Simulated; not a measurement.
# C5H15FHfN2O: one molecule under many settings, part 2 of 2

Gaussian basis; the settings change from run to run. The steps go on from the part before.

### Step 7. B97M-V/def2-SVP

Options: charge -1, multiplicity 2.

File in.yaml:

```yaml
crystal:
  periodic: [false, false, false]
  atoms:
    - {symbol: C, position_ang: [-1.470968, -2.010318, -1.404900]}
    - {symbol: C, position_ang: [-1.198807, -1.985384, 0.090453]}
    - {symbol: C, position_ang: [-2.498258, -1.915373, 0.879305]}
    - {symbol: N, position_ang: [-0.322829, -0.869983, 0.401459]}
    - {symbol: Hf, position_ang: [0.455992, 0.523702, -0.874982]}
    - {symbol: O, position_ang: [-0.882391, 1.690224, -1.652165]}
    - {symbol: F, position_ang: [1.516697, -0.395701, -2.211610]}
    - {symbol: N, position_ang: [1.657901, 1.643269, 0.309463]}
    - {symbol: C, position_ang: [2.903053, 1.057535, 0.749587]}
    - {symbol: C, position_ang: [1.491152, 3.003392, 0.753999]}
    - {symbol: H, position_ang: [-0.543472, -2.104000, -1.978425]}
    - {symbol: H, position_ang: [-2.111214, -2.851509, -1.676754]}
    - {symbol: H, position_ang: [-1.989069, -1.094374, -1.715815]}
    - {symbol: H, position_ang: [-0.697951, -2.931666, 0.349034]}
    - {symbol: H, position_ang: [-3.047978, -1.005535, 0.621627]}
    - {symbol: H, position_ang: [-3.136501, -2.778917, 0.671306]}
    - {symbol: H, position_ang: [-2.300855, -1.895544, 1.954459]}
    - {symbol: H, position_ang: [-0.142320, -0.814686, 1.395894]}
    - {symbol: H, position_ang: [-1.768703, 1.926508, -1.906191]}
    - {symbol: H, position_ang: [3.011432, 0.032217, 0.376209]}
    - {symbol: H, position_ang: [3.772433, 1.626614, 0.390181]}
    - {symbol: H, position_ang: [2.965510, 1.011992, 1.846600]}
    - {symbol: H, position_ang: [1.478692, 3.070949, 1.851725]}
    - {symbol: H, position_ang: [2.307133, 3.649176, 0.397525]}
    - {symbol: H, position_ang: [0.551349, 3.417401, 0.382025]}
basis:
  gaussian: {orbitals: def2-SVP}
total_charge: -1
magnetization: {spin_polarized: true, initial_magnetization: 1}
hamiltonian: {xc: {name: B97M-V}}
```

Launch:

```bash
> dft run in.yaml --threads 4 --pin off --events-out ev --progress --plain --max-ram 46080MiB --backend cpu
```

The log of the run:

```text
Functional definition: B97M-V
  name "B97M-V"
  cite "Mardirossian & Head-Gordon, J. Chem. Phys. 142, 074111 (2015) doi:10.1063/1.4907719"
  cite "Becke, J. Chem. Phys. 107, 8554 (1997) doi:10.1063/1.475007"
  cite "Vydrov & Van Voorhis, J. Chem. Phys. 133, 244103 (2010) doi:10.1063/1.3521275"
  # Of w^i u^j: cxij and so on, Table III.
  parameter cx00 = 1.000
  parameter cx01 = 1.308
  parameter cx02 = 1.901
  parameter cx10 = 0.416
  parameter cx11 = 3.070
  parameter css00 = 1.000
  parameter css02 = -1.855
  parameter css10 = -5.668
  parameter css32 = -20.497
  parameter css42 = -20.364
  parameter cos00 = 1.000
  parameter cos01 = 1.573
  parameter cos03 = -6.298
  parameter cos10 = 2.535
  parameter cos32 = -6.427
  parameter b = 6.0
  parameter c = 0.01
  gx(w, u) = cx00 + cx01*u + cx02*u^2 + (cx10 + cx11*u)*w
  gss(w, u) = css00 + css02*u^2 + css10*w + (css32*w^3 + css42*w^4)*u^2
  gos(w, u) = cos00 + cos01*u + cos03*u^3 + cos10*w + cos32*w^3*u^2
  exchange = spin_sum(e_x_unif_s*gx(b97_w, b97_u_x))
  correlation = spin_sum(e_c_pw_mod_same_spin*gss(b97_w, b97_u_same))
      + integral(e_c_pw_mod_opposite_spin*gos(b97_w_opposite, b97_u_opposite)) + vv10(b, c)
2609 factors; their error is unknown
mean field evaluation 1: about -14454.5285 eV, gradient 6.4e1 eV
mean field evaluation 2: about -14383.6439 eV, gradient 1.4e2 eV
mean field evaluation 4: about -14472.6701 eV, gradient 1.1e1 eV
mean field evaluation 8: about -14473.2822 eV, gradient 3.6e-1 eV
mean field evaluation 16: about -14473.1384 eV, gradient 1.2e-2 eV
mean field evaluation 32: about -14472.2541 eV, gradient 7.8e0 eV
mean field -14473.13844689 eV, -531.8780276775 hartree, gradient 6.4e-5 eV, S^2 0.750719; 6 other end points of the search recorded, 0 dependent functions left out
reference -14473.13856557 eV, -531.8780320391 hartree; 45, 44 occupied and 188, 189 virtual orbitals, 2609 factors
Total energy: -14473.13856557 eV, -531.8780320391 hartree
```

It took 81 s on 4 threads of AMD EPYC 7R13, shared host.

⟨S²⟩ 0.751.

### Step 8. r2SCANh/def2-TZVPD

Set apart from the defaults: coordinates scaled by 1.05, D4 dispersion.

File in.yaml:

```yaml
crystal:
  periodic: [false, false, false]
  atoms:
    - {symbol: C, position_ang: [-1.544517, -2.110834, -1.475145]}
    - {symbol: C, position_ang: [-1.258747, -2.084654, 0.094975]}
    - {symbol: C, position_ang: [-2.623171, -2.011142, 0.923270]}
    - {symbol: N, position_ang: [-0.338971, -0.913482, 0.421532]}
    - {symbol: Hf, position_ang: [0.478792, 0.549887, -0.918731]}
    - {symbol: O, position_ang: [-0.926511, 1.774735, -1.734773]}
    - {symbol: F, position_ang: [1.592531, -0.415486, -2.322191]}
    - {symbol: N, position_ang: [1.740796, 1.725433, 0.324936]}
    - {symbol: C, position_ang: [3.048206, 1.110412, 0.787067]}
    - {symbol: C, position_ang: [1.565710, 3.153562, 0.791699]}
    - {symbol: H, position_ang: [-0.570645, -2.209200, -2.077346]}
    - {symbol: H, position_ang: [-2.216774, -2.994084, -1.760592]}
    - {symbol: H, position_ang: [-2.088522, -1.149092, -1.801605]}
    - {symbol: H, position_ang: [-0.732849, -3.078249, 0.366486]}
    - {symbol: H, position_ang: [-3.200377, -1.055812, 0.652708]}
    - {symbol: H, position_ang: [-3.293326, -2.917863, 0.704872]}
    - {symbol: H, position_ang: [-2.415898, -1.990321, 2.052182]}
    - {symbol: H, position_ang: [-0.149436, -0.855421, 1.465688]}
    - {symbol: H, position_ang: [-1.857138, 2.022833, -2.001501]}
    - {symbol: H, position_ang: [3.162004, 0.033828, 0.395020]}
    - {symbol: H, position_ang: [3.961055, 1.707944, 0.409690]}
    - {symbol: H, position_ang: [3.113786, 1.062592, 1.938930]}
    - {symbol: H, position_ang: [1.552627, 3.224496, 1.944311]}
    - {symbol: H, position_ang: [2.422490, 3.831635, 0.417401]}
    - {symbol: H, position_ang: [0.578917, 3.588271, 0.401126]}
basis:
  gaussian: {orbitals: def2-TZVPD}
hamiltonian: {xc: {name: r2SCANh}, dispersion: d4}
output: {forces: true}
```

Launch:

```bash
> dft run in.yaml --threads 4 --pin off --events-out ev --progress --plain --max-ram 46080MiB --backend cuda --devices 0, --max-vram 37GiB
```

The log of the run:

```text
Functional definition: r2SCANh
  name "r2SCANh"
  cite "Bursch, Neugebauer, Ehlert & Grimme, J. Chem. Phys. 156, 134105 (2022) doi:10.1063/5.0086040"
  cite "Furness, Kaplan, Ning, Perdew & Sun, J. Phys. Chem. Lett. 11, 8208 (2020) doi:10.1021/acs.jpclett.0c02405"
  cite "Furness, Kaplan, Ning, Perdew & Sun, J. Phys. Chem. Lett. 11, 9248 (2020) doi:10.1021/acs.jpclett.0c03077"
  parent r2scan
  parameter a = 0.1
  parameter k0 = 0.174
  parameter k1 = 0.065
  parameter a1 = 4.9479
  exchange = (1 - a)*r2scan_x(k0 = k0, k1 = k1, a1 = a1) + a*exact_x
  correlation = r2scan_c
2741 factors; their error is unknown
mean field evaluation 1: about -14453.1945 eV, gradient 1.2e2 eV
mean field evaluation 2: about -14293.3248 eV, gradient 2.9e2 eV
mean field evaluation 4: about -14482.1497 eV, gradient 2.0e1 eV
mean field evaluation 8: about -14483.0326 eV, gradient 2.7e-1 eV
mean field evaluation 16: about -14482.9864 eV, gradient 1.3e-2 eV
mean field -14482.98640096 eV, -532.2399333144 hartree, gradient 4.8e-5 eV, S^2 0.000000; 0 other end points of the search recorded, 0 dependent functions left out
the calculation of the forces begins
reference -14482.98642695 eV, -532.2399342695 hartree; 44, 44 occupied and 473, 473 virtual orbitals, 2741 factors
Total energy: -14483.15725618 eV, -532.2462121279 hartree
Atom 0 at    -1.544517    -2.110834    -1.475145 Å, force    -0.004311     0.113633     0.067860 eV/Å
Atom 1 at    -1.258747    -2.084654     0.094975 Å, force     0.041775    -0.000377    -0.013926 eV/Å
Atom 2 at    -2.623171    -2.011142     0.923270 Å, force     0.032843     0.128254    -0.030457 eV/Å
Atom 3 at    -0.338971    -0.913482     0.421532 Å, force    -0.155981    -0.088398     0.128139 eV/Å
Atom 4 at     0.478792     0.549887    -0.918731 Å, force    -0.104255     0.087102     0.132952 eV/Å
Atom 5 at    -0.926511     1.774735    -1.734773 Å, force    -0.416277    -0.638917     0.236434 eV/Å
Atom 6 at     1.592531    -0.415486    -2.322191 Å, force    -1.121809     0.950706     1.401337 eV/Å
Atom 7 at     1.740796     1.725433     0.324936 Å, force     0.198430    -0.068970     0.007329 eV/Å
Atom 8 at     3.048206     1.110412     0.787067 Å, force     0.020245     0.101656     0.041705 eV/Å
Atom 9 at     1.565710     3.153562     0.791699 Å, force     0.099697    -0.051258     0.016507 eV/Å
Atom 10 at    -0.570645    -2.209200    -2.077346 Å, force    -1.338250     0.160320     0.909941 eV/Å
Atom 11 at    -2.216774    -2.994084    -1.760592 Å, force     0.970157     1.259484     0.483165 eV/Å
Atom 12 at    -2.088522    -1.149092    -1.801605 Å, force     0.777629    -1.324553     0.505828 eV/Å
Atom 13 at    -0.732849    -3.078249     0.366486 Å, force    -0.720978     1.449162    -0.369845 eV/Å
Atom 14 at    -3.200377    -1.055812     0.652708 Å, force     0.863090    -1.363098     0.360561 eV/Å
Atom 15 at    -3.293326    -2.917863     0.704872 Å, force     1.010247     1.276260     0.266329 eV/Å
Atom 16 at    -2.415898    -1.990321     2.052182 Å, force    -0.238011    -0.030787    -1.636344 eV/Å
Atom 17 at    -0.149436    -0.855421     1.465688 Å, force    -0.396566    -0.175637    -1.873757 eV/Å
Atom 18 at    -1.857138     2.022833    -2.001501 Å, force     2.037988    -0.662468     0.644866 eV/Å
Atom 19 at     3.162004     0.033828     0.395020 Å, force    -0.280541     1.558022     0.499503 eV/Å
Atom 20 at     3.961055     1.707944     0.409690 Å, force    -1.359726    -0.800368     0.499221 eV/Å
Atom 21 at     3.113786     1.062592     1.938930 Å, force    -0.174435     0.107005    -1.638293 eV/Å
Atom 22 at     1.552627     3.224496     1.944311 Å, force     0.028753    -0.196671    -1.642236 eV/Å
Atom 23 at     2.422490     3.831635     0.417401 Å, force    -1.187673    -1.041470     0.491933 eV/Å
Atom 24 at     0.578917     3.588271     0.401126 Å, force     1.417960    -0.748632     0.511248 eV/Å
Dipole moment:    -0.325848     0.108520     0.415725 e Å
```

Run time: 11 s. Hardware: 1 × H100 (card shared with other runs) with 4 threads of AMD EPYC 7R13, shared host.

Largest force 2.238 eV/Å, dipole 2.59 D.

### Step 9. PBE0/def2-TZVPP

File in.yaml:

```yaml
crystal:
  periodic: [false, false, false]
  atoms:
    - {symbol: C, position_ang: [-1.470968, -2.010318, -1.404900]}
    - {symbol: C, position_ang: [-1.198807, -1.985384, 0.090453]}
    - {symbol: C, position_ang: [-2.498258, -1.915373, 0.879305]}
    - {symbol: N, position_ang: [-0.322829, -0.869983, 0.401459]}
    - {symbol: Hf, position_ang: [0.455992, 0.523702, -0.874982]}
    - {symbol: O, position_ang: [-0.882391, 1.690224, -1.652165]}
    - {symbol: F, position_ang: [1.516697, -0.395701, -2.211610]}
    - {symbol: N, position_ang: [1.657901, 1.643269, 0.309463]}
    - {symbol: C, position_ang: [2.903053, 1.057535, 0.749587]}
    - {symbol: C, position_ang: [1.491152, 3.003392, 0.753999]}
    - {symbol: H, position_ang: [-0.543472, -2.104000, -1.978425]}
    - {symbol: H, position_ang: [-2.111214, -2.851509, -1.676754]}
    - {symbol: H, position_ang: [-1.989069, -1.094374, -1.715815]}
    - {symbol: H, position_ang: [-0.697951, -2.931666, 0.349034]}
    - {symbol: H, position_ang: [-3.047978, -1.005535, 0.621627]}
    - {symbol: H, position_ang: [-3.136501, -2.778917, 0.671306]}
    - {symbol: H, position_ang: [-2.300855, -1.895544, 1.954459]}
    - {symbol: H, position_ang: [-0.142320, -0.814686, 1.395894]}
    - {symbol: H, position_ang: [-1.768703, 1.926508, -1.906191]}
    - {symbol: H, position_ang: [3.011432, 0.032217, 0.376209]}
    - {symbol: H, position_ang: [3.772433, 1.626614, 0.390181]}
    - {symbol: H, position_ang: [2.965510, 1.011992, 1.846600]}
    - {symbol: H, position_ang: [1.478692, 3.070949, 1.851725]}
    - {symbol: H, position_ang: [2.307133, 3.649176, 0.397525]}
    - {symbol: H, position_ang: [0.551349, 3.417401, 0.382025]}
basis:
  gaussian: {orbitals: def2-TZVPP}
hamiltonian: {xc: {name: PBE0}}
output: {forces: true}
```

Same command.

The log of the run:

```text
Functional definition: PBE0
  name "PBE0"
  cite "Adamo & Barone, J. Chem. Phys. 110, 6158 (1999) doi:10.1063/1.478522"
  cite "Perdew, Burke & Ernzerhof, Phys. Rev. Lett. 77, 3865 (1996) doi:10.1103/PhysRevLett.77.3865"
  parent pbe
  parameter a = 0.25
  parameter kappa = 0.804
  parameter beta = 0.06672455060314922
  exchange = (1 - a)*pbe_x(kappa = kappa, mu = beta*pi^2/3) + a*exact_x
  correlation = pbe_c(beta = beta)
2806 factors; their error is unknown
mean field evaluation 1: about -14449.0887 eV, gradient 1.2e2 eV
mean field evaluation 2: about -14385.9741 eV, gradient 2.1e2 eV
mean field evaluation 4: about -14476.8124 eV, gradient 1.0e1 eV
mean field evaluation 8: about -14477.0141 eV, gradient 3.8e-1 eV
mean field evaluation 16: about -14477.0196 eV, gradient 1.3e-2 eV
mean field -14477.01962423 eV, -532.0206583140 hartree, gradient 2.8e-5 eV, S^2 0.000000; 0 other end points of the search recorded, 0 dependent functions left out
the calculation of the forces begins
reference -14477.01967613 eV, -532.0206602213 hartree; 44, 44 occupied and 501, 501 virtual orbitals, 2806 factors
Total energy: -14477.01967613 eV, -532.0206602213 hartree
Atom 0 at    -1.470968    -2.010318    -1.404900 Å, force    -0.009072    -0.014066    -0.033981 eV/Å
Atom 1 at    -1.198807    -1.985384     0.090453 Å, force     0.007992    -0.037570     0.010323 eV/Å
Atom 2 at    -2.498258    -1.915373     0.879305 Å, force    -0.031824    -0.008178     0.021805 eV/Å
Atom 3 at    -0.322829    -0.869983     0.401459 Å, force    -0.000422    -0.002481     0.022612 eV/Å
Atom 4 at     0.455992     0.523702    -0.874982 Å, force     0.015470    -0.012231    -0.071700 eV/Å
Atom 5 at    -0.882391     1.690224    -1.652165 Å, force    -0.038375     0.018216    -0.016357 eV/Å
Atom 6 at     1.516697    -0.395701    -2.211610 Å, force    -0.035709     0.035272     0.038902 eV/Å
Atom 7 at     1.657901     1.643269     0.309463 Å, force     0.003435     0.002233    -0.008273 eV/Å
Atom 8 at     2.903053     1.057535     0.749587 Å, force     0.033025    -0.004823     0.014369 eV/Å
Atom 9 at     1.491152     3.003392     0.753999 Å, force     0.005502     0.036980     0.016152 eV/Å
Atom 10 at    -0.543472    -2.104000    -1.978425 Å, force    -0.019116     0.000395     0.008615 eV/Å
Atom 11 at    -2.111214    -2.851509    -1.676754 Å, force     0.010489     0.014360     0.000660 eV/Å
Atom 12 at    -1.989069    -1.094374    -1.715815 Å, force     0.008410    -0.022021     0.005797 eV/Å
Atom 13 at    -0.697951    -2.931666     0.349034 Å, force    -0.016177     0.020497    -0.005827 eV/Å
Atom 14 at    -3.047978    -1.005535     0.621627 Å, force     0.006597    -0.021813     0.009223 eV/Å
Atom 15 at    -3.136501    -2.778917     0.671306 Å, force     0.009349     0.018017     0.006023 eV/Å
Atom 16 at    -2.300855    -1.895544     1.954459 Å, force    -0.007044    -0.000301    -0.019203 eV/Å
Atom 17 at    -0.142320    -0.814686     1.395894 Å, force    -0.001522     0.000879    -0.016605 eV/Å
Atom 18 at    -1.768703     1.926508    -1.906191 Å, force     0.065437    -0.024472     0.020922 eV/Å
Atom 19 at     3.011432     0.032217     0.376209 Å, force     0.002425     0.020504     0.009214 eV/Å
Atom 20 at     3.772433     1.626614     0.390181 Å, force    -0.014964    -0.013244     0.010542 eV/Å
Atom 21 at     2.965510     1.011992     1.846600 Å, force     0.005104     0.001198    -0.021060 eV/Å
Atom 22 at     1.478692     3.070949     1.851725 Å, force     0.000645     0.004161    -0.021686 eV/Å
Atom 23 at     2.307133     3.649176     0.397525 Å, force    -0.018432    -0.009716     0.010334 eV/Å
Atom 24 at     0.551349     3.417401     0.382025 Å, force     0.018778    -0.001796     0.009202 eV/Å
Dipole moment:    -0.318454     0.097880     0.365654 e Å
```

Wall time 7.5 s (1 × H100 (card shared with other runs) with 4 threads of AMD EPYC 7R13, shared host).

Largest force 0.074 eV/Å, dipole 2.38 D.

### Step 10. The runs in one table

```
               level  charge  multiplicity  geometry  functions  energy (eV)     time
     BLYP/def2-TZVPD       0             3   relaxed        517   -14489.313     98 s
   wB97X-V/def2-SVPD       0             1    shaken        341   -14446.766     27 s
    B97/ANO-RCC-VTZP       0             1    shaken        584  -423539.222     76 s
  r2SCAN50/def2-SVPD       0             1   relaxed        341   -14465.663     14 s
B2GP-PLYP/def2-TZVPP       0             3    shaken        545   -14470.190  2.6 min
     B97M-V/def2-SVP      -1             2   relaxed        233   -14473.139     81 s
  r2SCANh/def2-TZVPD       0             1    scaled        517   -14483.157     11 s
     PBE0/def2-TZVPP       0             1   relaxed        545   -14477.020    7.5 s
```

### Step 11. Results

What follows sums up all 2 parts.

| quantity | value |
| --- | --- |
| runs | 8 |
| quickest | PBE0/def2-TZVPP, 7.5 s |
| slowest | B2GP-PLYP/def2-TZVPP, 2.6 min |
| spread of total energies, same state and geometry | 11.4 eV |

What this shows: B2GP-PLYP/def2-TZVPP took 20 times as long as PBE0/def2-TZVPP. The jobs differ in tasks and options as well as level. The totals spread over 11 eV; they can't be compared across methods or bases. At the PBE0-D4/def2-TZVP geometry and in the same state, runs without warnings or point charges leave forces up to 0.07 eV/Å (PBE0/def2-TZVPP), against 17.5 eV/Å where the atoms were moved.
